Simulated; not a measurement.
# BaTiO3: energy landscapes, part 2 of 2

Aim: for BaTiO3, strain the cell along the Voigt pattern (1, 1, 0, 0, 0, 0) and strain the cell along the Voigt pattern (0, 1, 0, 0, 0, 0).

DFT r2SCAN+U, scalar-relativistic, plane waves, PAW. Earlier steps stand in the parts before.

## (11) Point ε = 0.0300

Contents of input.yaml:

```yaml
crystal:
  lattice:
    - [3.9951440239, 0.0, 0.0]
    - [0.0, 2.9277510293, 2.8480072467]
    - [0.0, -2.9277510293, 2.8480072467]
  atoms:
    - { symbol: Ba, position: [0.0, 0.0044061013, 0.0044061013] }
    - { symbol: Ti, position: [0.5, 0.5135753574, 0.5135753574] }
    - { symbol: O, position: [0.0, 0.4947134011, 0.4947134011] }
    - { symbol: O, position: [0.5, 0.4954342955, 0.9880908446] }
    - { symbol: O, position: [0.5, 0.9880908446, 0.4954342955] }
basis:
  ecutwfc: 500
kpoints:
  mp_grid: { grid: [6, 6, 6] }
hamiltonian:
  xc: r2scan
  hubbard: { sites: [{ species: Ti, l: d, u_eff: 4.0 }] }
scf:
  occupations: { method: gaussian, width: 0.05 }
output:
  forces: true
  stress: true
  eigenvalues: true
```

Launch:

```bash
$ dft run input.yaml --threads 1 --pin off --max-ram 2560MiB --backend cpu --events-out ev --progress --plain --runs-dir out
```

Standard output, cut to the lines that bear on the results:

```text
Warning: RAYON_NUM_THREADS=1 ignored (pool sized by the plan → 1); use --threads N
Ba: projections on atomic orbitals take those of the free atom [Kr 4d10] 5s2 5p6 6s2, of charge +0.00 (hamiltonian.pseudopotentials.projection_atoms); the dataset's partial waves leave at most 9.7e-6 of an orbital's norm unspanned inside its sphere
[...]
  atom   3  O     -0.00000000     0.00000000     0.01081563
  atom   4  O     -0.00000000     0.20074053    -0.11705197
  atom   5  O     -0.00000000    -0.20074053    -0.11705197
[...]
--- Stress (GPa, compression-positive) ---
       -3.128039       0.000000       0.000000
        0.000000      -9.340324      -0.000000
        0.000000      -0.000000      -2.067417
  P = ⅓ Tr σ = -4.8453 GPa (-48.453 kbar)
--- Band table (eV; the first three rows and the last of 52) ---
[... band rows left out ...]
[...]
Occupation matrices written to <dir>
```

Run time: 46 s. Hardware: 1 thread of Intel Xeon at 2.50GHz (Skylake/Cascade Lake), shared host; peak memory 0.58 GiB.

## (12) Point ε = -0.0200

Changes to input.yaml since step 11:

```diff
@@ -3,4 +3,4 @@
     - [3.9951440239, 0.0, 0.0]
-    - [0.0, 2.9277510293, 2.8480072467]
-    - [0.0, -2.9277510293, 2.8480072467]
+    - [0.0, 2.785627193, 2.8480072467]
+    - [0.0, -2.785627193, 2.8480072467]
   atoms:
```

Launch:

```bash
$ dft run input.yaml --threads 1 --pin off --max-ram 2560MiB --backend cpu --events-out ev --progress --plain --runs-dir out
```

Standard output, cut to the lines that bear on the results:

```text
[...]
SCF converged after 9 iterations
Free energy (F): -10180.410955 eV
[...]
E sigma→0 (E₀):  -10180.410955 eV
Fermi energy:    11.753073 eV
[...]
--- Forces (eV/Å), atoms counted from 1 ---
  atom   1  Ba    -0.00000000     0.00000000    -0.00975735
  atom   2  Ti    -0.00000000     0.00000000    -0.16400517
  atom   3  O     -0.00000000     0.00000000    -0.00815527
  atom   4  O     -0.00000000    -0.14962304     0.09100502
  atom   5  O     -0.00000000     0.14962304     0.09100502
[...]
--- Stress (GPa, compression-positive) ---
        2.343822      -0.000000       0.000000
       -0.000000       7.270765      -0.000000
        0.000000      -0.000000       1.812156
  P = ⅓ Tr σ = 3.8089 GPa (38.089 kbar)
--- Band table (eV; the first three rows and the last of 52) ---
[... band rows left out ...]
[...]
Occupation matrices written to <dir>
```

Wall time 48 s (1 thread of Intel Xeon at 2.50GHz (Skylake/Cascade Lake), shared host); peak memory 0.57 GiB.

## (13) Point ε = 0.0100

Changes to input.yaml since step 12:

```diff
@@ -3,4 +3,4 @@
     - [3.9951440239, 0.0, 0.0]
-    - [0.0, 2.785627193, 2.8480072467]
-    - [0.0, -2.785627193, 2.8480072467]
+    - [0.0, 2.8709014948, 2.8480072467]
+    - [0.0, -2.8709014948, 2.8480072467]
   atoms:
```

Launch:

```bash
$ dft run input.yaml --threads 1 --pin off --max-ram 2560MiB --backend cpu --events-out ev --progress --plain --runs-dir out
```

Standard output, cut to the lines that bear on the results:

```text
Warning: RAYON_NUM_THREADS=1 ignored (pool sized by the plan → 1); use --threads N
Ba: projections on atomic orbitals take those of the free atom [Kr 4d10] 5s2 5p6 6s2, of charge +0.00 (hamiltonian.pseudopotentials.projection_atoms); the dataset's partial waves leave at most 9.7e-6 of an orbital's norm unspanned inside its sphere
[...]
  atom   3  O      0.00000000     0.00000000     0.00362465
  atom   4  O     -0.00000000     0.06979044    -0.04146118
  atom   5  O     -0.00000000    -0.06979044    -0.04146118
[...]
--- Stress (GPa, compression-positive) ---
       -1.098284      -0.000000       0.000000
       -0.000000      -3.310997      -0.000000
        0.000000      -0.000000      -0.770428
  P = ⅓ Tr σ = -1.7266 GPa (-17.266 kbar)
--- Band table (eV; the first three rows and the last of 52) ---
[... band rows left out ...]
[...]
Occupation matrices written to <dir>
```

Run time: 53 s. Hardware: 1 thread of Intel Xeon at 2.50GHz (Skylake/Cascade Lake), shared host; peak memory 0.57 GiB.

## (14) At ε = 0.0400

Changes to input.yaml since step 13:

```diff
@@ -3,4 +3,4 @@
     - [3.9951440239, 0.0, 0.0]
-    - [0.0, 2.8709014948, 2.8480072467]
-    - [0.0, -2.8709014948, 2.8480072467]
+    - [0.0, 2.9561757966, 2.8480072467]
+    - [0.0, -2.9561757966, 2.8480072467]
   atoms:
@@ -24 +24,5 @@
   eigenvalues: true
+  write_density: true
+  write_potential: true
+  elf: true
+  volumetric_format: npy
```

Launch:

```bash
$ dft run input.yaml --threads 1 --pin off --max-ram 2560MiB --backend cpu --events-out ev --progress --plain --runs-dir out
```

Standard output:

```text
Warning: RAYON_NUM_THREADS=1 ignored (pool sized by the plan → 1); use --threads N
Ba: projections on atomic orbitals take those of the free atom [Kr 4d10] 5s2 5p6 6s2, of charge +0.00 (hamiltonian.pseudopotentials.projection_atoms); the dataset's partial waves leave at most 9.7e-6 of an orbital's norm unspanned inside its sphere
Ti: projections on atomic orbitals take those of the free atom [Ne] 3s2 3p6 3d2 4s2, of charge +0.00 (hamiltonian.pseudopotentials.projection_atoms); the dataset's partial waves leave at most 4.1e-7 of an orbital's norm unspanned inside its sphere
O: projections on atomic orbitals take those of the free atom [He] 2s2 2p4, of charge +0.00 (hamiltonian.pseudopotentials.projection_atoms); the dataset's partial waves leave at most 1.9e-8 of an orbital's norm unspanned inside its sphere
[... 11 set-up lines as earlier in the session ...]
Crystal: 5 atoms, lattice volume = 67.272 Å³
Basis set: ecut = 500 eV, 1719 PW (Γ), exchange–correlation on 120×120×120 points (64 copies of the dense FFT grid, shifted against one another)
Bands: 25, of which v1, the nominal top of the filled ones, is band 20 counted from 1 (19 counted from 0)
[... 1 set-up line as earlier in the session ...]
Space group: Amm2 (ITA 38), of the structure as read, at distance tolerance 4.1e-5 Å
k-points: 52 of 216 (time reversal used)
[... 13 set-up lines as earlier in the session ...]
SCF iter   1: F=—  HF=-10180.817665 eV  |F-HF|=—  |Δ(HF+E_count)|=         —  Δρ=6.73e-2  dr2=4.37e0  dr2_τ=3.40e-1  ethr=3.10e-3  ⟨swp⟩=6.9  Hψ=6928  notcnv=0
preconditioner: auto → Resta (q_TF=auto, 2.502 Å⁻¹)  ε∞=4.7  [insulator: Δε(μ)=4.006 eV  Ē_g=12.941 eV  σ=0.050 eV  W_gap=1.00  n_scr=18 (ndim 8)  ℏωp=24.8 eV  f_vac=0.000  D(μ)=0.00/eV (n_scr^D=0)  ε∞_Penn≈4.7]
SCF iter   2: F=—  HF=-10180.337306 eV  |F-HF|=—  |Δ(HF+E_count)|=   4.80e-1  Δρ=3.41e-2  dr2=6.36e-1  dr2_τ=1.00e-1  ethr=3.10e-3  ⟨swp⟩=3.3  Hψ=3185  notcnv=0  defer=52
SCF iter   3: F=—  HF=-10180.330525 eV  |F-HF|=—  |Δ(HF+E_count)|=   6.78e-3  Δρ=1.37e-2  dr2=1.46e-1  dr2_τ=1.26e-2  ethr=1.59e-3  ⟨swp⟩=2.2  Hψ=1984  notcnv=0  defer=52
SCF iter   4: F=—  HF=-10180.338803 eV  |F-HF|=—  |Δ(HF+E_count)|=   8.28e-3  Δρ=6.75e-3  dr2=2.61e-2  dr2_τ=3.68e-3  ethr=3.65e-4  ⟨swp⟩=2.4  Hψ=2266  notcnv=0  defer=52
SCF iter   5: F=—  HF=-10180.338202 eV  |F-HF|=—  |Δ(HF+E_count)|=   6.01e-4  Δρ=2.09e-3  dr2=3.12e-3  dr2_τ=2.48e-4  ethr=6.52e-5  ⟨swp⟩=2.8  Hψ=2607  notcnv=0  defer=52
SCF iter   6: F=—  HF=-10180.338052 eV  |F-HF|=—  |Δ(HF+E_count)|=   1.51e-4  Δρ=6.95e-4  dr2=3.01e-4  dr2_τ=3.40e-5  ethr=7.81e-6  ⟨swp⟩=2.0  Hψ=1932  notcnv=0  defer=52
SCF iter   7: F=—  HF=-10180.338039 eV  |F-HF|=—  |Δ(HF+E_count)|=   1.24e-5  Δρ=3.29e-4  dr2=9.35e-5  dr2_τ=4.96e-6  ethr=7.54e-7  ⟨swp⟩=2.0  Hψ=2029  notcnv=0  defer=52
SCF iter   8: F=—  HF=-10180.338020 eV  |F-HF|=—  |Δ(HF+E_count)|=   1.88e-5  Δρ=4.42e-5  dr2=7.75e-7  dr2_τ=1.50e-7  ethr=2.34e-7  ⟨swp⟩=2.4  Hψ=1910  notcnv=0  defer=52
SCF iter   9: F=-10180.338021 eV  HF=-10180.338021 eV  |F-HF|=1.55e-8  |Δ(HF+E_count)|=   7.54e-7  Δρ=6.27e-6  dr2=1.98e-8  dr2_τ=2.93e-9  ethr=2.50e-10  ⟨swp⟩=15.1  Hψ=10739  notcnv=0
SCF 1 converged in 9 iterations: F = -10180.338021 eV  dr2 = 1.98e-8
  Residual-converged pass: ⟨swp⟩=1.0  Hψ=1509  notcnv=0  max |occ|·‖R‖ = 7.1e-9 eV (tolerance 1.0e-8 eV)  dr2=1.98e-8  dr2_τ=2.93e-9  dr2_onsite=2.16e-9  max |Δocc| = 1.7e-313
SCF converged after 9 iterations
Free energy (F): -10180.338021 eV
Harris-Foulkes:  -10180.338021 eV  (|F-HF|=1.55e-8)
Internal energy: -10180.338021 eV  (E = F + TS)
E sigma→0 (E₀):  -10180.338021 eV
Fermi energy:    10.880577 eV
--- Per-component energies (eV) ---
  E_band       = -203.671457
  E_kinetic    = 968.655705
  E_local      = -2152.046793  (includes V_loc(G=0)·N_el)
  E_nonlocal   = 197.625816
  E_hartree    = 832.291149
  E_xc         = -474.391314
  E_vxc        = -602.982321  (∫ρ·V_xc dr)
  E_hubbard    = 3.238113  (on-site DFT+U / exact-exchange correction)
  E_vhub       = 2.300481  (the Hubbard potential's part of the band-sum identity)
  E_paw        = -6783.493658  (= ΣΔE_a)
  E_vpaw       = -318.632909  (= ΣTr[D̂ρ^β])
  E_aug_tail   = 0.003235  (compensation charges beyond the density's cutoff)
  E_vtau       = 36.823815  (kinetic-family band-sum trace: ∫τ·v_τ [+ j·A + Jᵃ·Aᵃ] dr)
  E_ewald      = -2771.941409
  E_core_change = -0.278864  (= ΣΔE_core)
  E_smearing   = -0.000000  (= −TS)
  E_closure    = 0.000000  (closes the sum)
  Σ components = -10180.338021   (vs F -10180.338021, Δ=0.00e0)
--- Forces (eV/Å), atoms counted from 1 ---
  atom   1  Ba     0.00000000     0.00000000     0.01978095
  atom   2  Ti     0.00000000     0.00000000     0.26889000
  atom   3  O      0.00000000     0.00000000     0.01425140
  atom   4  O     -0.00000000     0.26190173    -0.15133829
  atom   5  O     -0.00000000    -0.26190173    -0.15133829
  max |Σ_I F_I| component: 2.46e-4 eV/Å
--- Stress (GPa, compression-positive) ---
       -4.069121       0.000000       0.000000
        0.000000     -12.087590       0.000000
        0.000000       0.000000      -2.605268
  P = ⅓ Tr σ = -6.2540 GPa (-62.540 kbar)
--- Band table (eV; the first three rows and the last of 52) ---
  k-point 0: bands = ["-50.6097", "-25.7123", "-25.6733", "-25.6648", "-15.9995", "-8.2834", "-7.5565", "-7.4822", "-0.8457", "-0.7463", "-0.7210", "6.9194", "7.0650", "7.1325", "8.3388", "8.3702", "8.3981", "9.0882", "9.1989", "9.2633", "12.2011", "12.2575", "12.2709", "13.3514", "13.4256"]
  k-point 1: bands = ["-50.6096", "-25.7165", "-25.6730", "-25.6686", "-15.9760", "-8.2976", "-7.5432", "-7.4830", "-0.7759", "-0.6880", "-0.6843", "6.6279", "6.9797", "7.0197", "8.1195", "8.2202", "8.2221", "8.6570", "9.0552", "9.0892", "12.2452", "12.5397", "12.5623", "13.4112", "14.0113"]
  k-point 2: bands = ["-50.6090", "-25.7272", "-25.6740", "-25.6724", "-15.9282", "-8.3691", "-7.5271", "-7.4230", "-0.6799", "-0.6085", "-0.5269", "5.9314", "6.7796", "6.8756", "7.7904", "7.8588", "7.9890", "8.0897", "8.7878", "8.8424", "12.2888", "13.1129", "13.1508", "13.4295", "14.8874"]
  k-point 51: bands = ["-50.6079", "-25.7403", "-25.7173", "-25.6959", "-15.7739", "-7.4725", "-7.4701", "-7.3855", "-1.4073", "-1.3241", "-1.2898", "4.8981", "5.6590", "5.8602", "7.0827", "7.2899", "7.3936", "9.4366", "9.4692", "9.5600", "13.9015", "13.9486", "14.0703", "16.4832", "16.5062"]
Occupation matrices written to <dir>
```

Wall time 57 s (1 thread of Intel Xeon at 2.50GHz (Skylake/Cascade Lake), shared host); peak memory 0.55 GiB.

Axes a, b and c in the maps are those of this run's conventional cell (a, b, c = 3.995, 5.912, 5.696 Å).

Density in a lattice plane of the grid's cell (edges 4.00 and 5.70 Å, at 0.000 of the third edge), which holds Ba and Ti and O.

Values in e/Å³, 12 rows by 8 columns:
```
1.13 1.32 0.51 0.09 0.04 0.09 0.51 1.32
0.85 0.57 0.18 0.08 0.08 0.08 0.18 0.57
0.17 0.12 0.08 0.11 0.14 0.11 0.08 0.12
0.39 0.25 0.13 0.30 0.75 0.30 0.13 0.25
3.15 1.30 0.38 2.89 7.01 2.89 0.38 1.30
7.61 3.24 0.63 5.27 9.86 5.27 0.63 3.24
3.92 1.56 0.35 1.57 4.40 1.57 0.35 1.56
0.50 0.30 0.12 0.15 0.28 0.15 0.12 0.30
0.20 0.14 0.08 0.08 0.10 0.08 0.08 0.14
0.96 0.66 0.20 0.08 0.07 0.08 0.20 0.66
1.02 1.33 0.55 0.10 0.04 0.10 0.55 1.33
0.19 1.14 0.78 0.11 0.04 0.11 0.78 1.14
```
Columns run along the first of these edges and rows up along the second, over one cell in 8 and 12 even steps from the bottom left corner. Atoms in the plane (fractional): Ba at (0.00, 0.00), Ti at (0.50, 0.51), O at (0.00, 0.49).

ELF in the same plane.

Ten even steps from ' ' (0.00) to '@' (0.87):
```
..::##@@@@**..      ..**@@@@##::
##%%@@@@%%--          --%%@@@@%%
@@@@@@##==..          ..==##@@@@
##**++--                  --++**
..                              
::::....                  ....::
####**--    ..--==--..    --**##
@@@@%%**..::++######++::..**%%@@
**%%@@##..==##==::==##==..##@@%%
::++%%##::==**::  ::**==::##%%++
++##@@##::--****==****--::##@@##
@@@@@@##::..--******--..::##@@@@
%%%%##==..    ..::..    ..==##%%
--::::..                  ..::::
....                          ..
####++--..              ..--++##
@@@@@@%%==..          ..==%%@@@@
**##@@@@%%--          --%%@@@@##
  ::**@@@@**..      ..**@@@@**::
    ++@@@@##::      ::##@@@@++  
```
Columns run along the first of these edges and rows up along the second, over one cell in 16 and 20 even steps from the bottom left corner. Atoms in the plane (fractional): Ba at (0.00, 0.00), Ti at (0.50, 0.51), O at (0.00, 0.49).

Both are smooth fields of the valence electrons: close to the nuclei they are not physical.

Maxima of ELF outside the ion cores: 0.83 in the shell around O, 0.6 Å from O.

## (15) Results of the scan

Collected from the runs (energy zero: the undisturbed cell):

```csv
ε,ΔE (meV/atom),stress on the pattern (GPa),pressure (GPa),gap on the mesh (eV)
-0.0400,24.0,-15.53,8.2,2.86
-0.0200,5.7,-7.27,3.8,2.85
0.0000,0.0,0.00,0.0,2.82
0.0100,1.3,3.31,-1.7,2.80
0.0300,11.7,9.34,-4.8,2.70
0.0400,20.3,12.09,-6.3,2.64
```

## (16) Results

This closing draws on all 2 parts.

```
                                                                                                         quantity    value
slope of the stress at ε = 0, from the points at -0.0100, 0 and 0.0050 (energy and stress against strain, step 2)  873 GPa
                     slope of the stress at ε = 0, from the points at -0.0200, 0 and 0.0100 (strain scan, step 9)  342 GPa
```

What this shows: Energy and stress against strain, step 2: the slope of the stress at zero strain, 873 GPa, estimates C11 + C22 + 2 C12 with clamped ions in this Cartesian frame; letting the atoms relax could not make it stiffer. The undisturbed cell stays the lowest of the sampled points. Compression costs more than tension: 14.9 against 13.3 meV/atom at the ends. The gap on the mesh stays between 2.71 and 2.90 eV. Strain scan, step 9: from the stress slope, C22 is about 342 GPa with the ions clamped; letting the atoms relax could not make it stiffer. Compression costs more than tension: 24.0 against 20.3 meV/atom at the ends. The gap on the mesh stays between 2.64 and 2.86 eV.
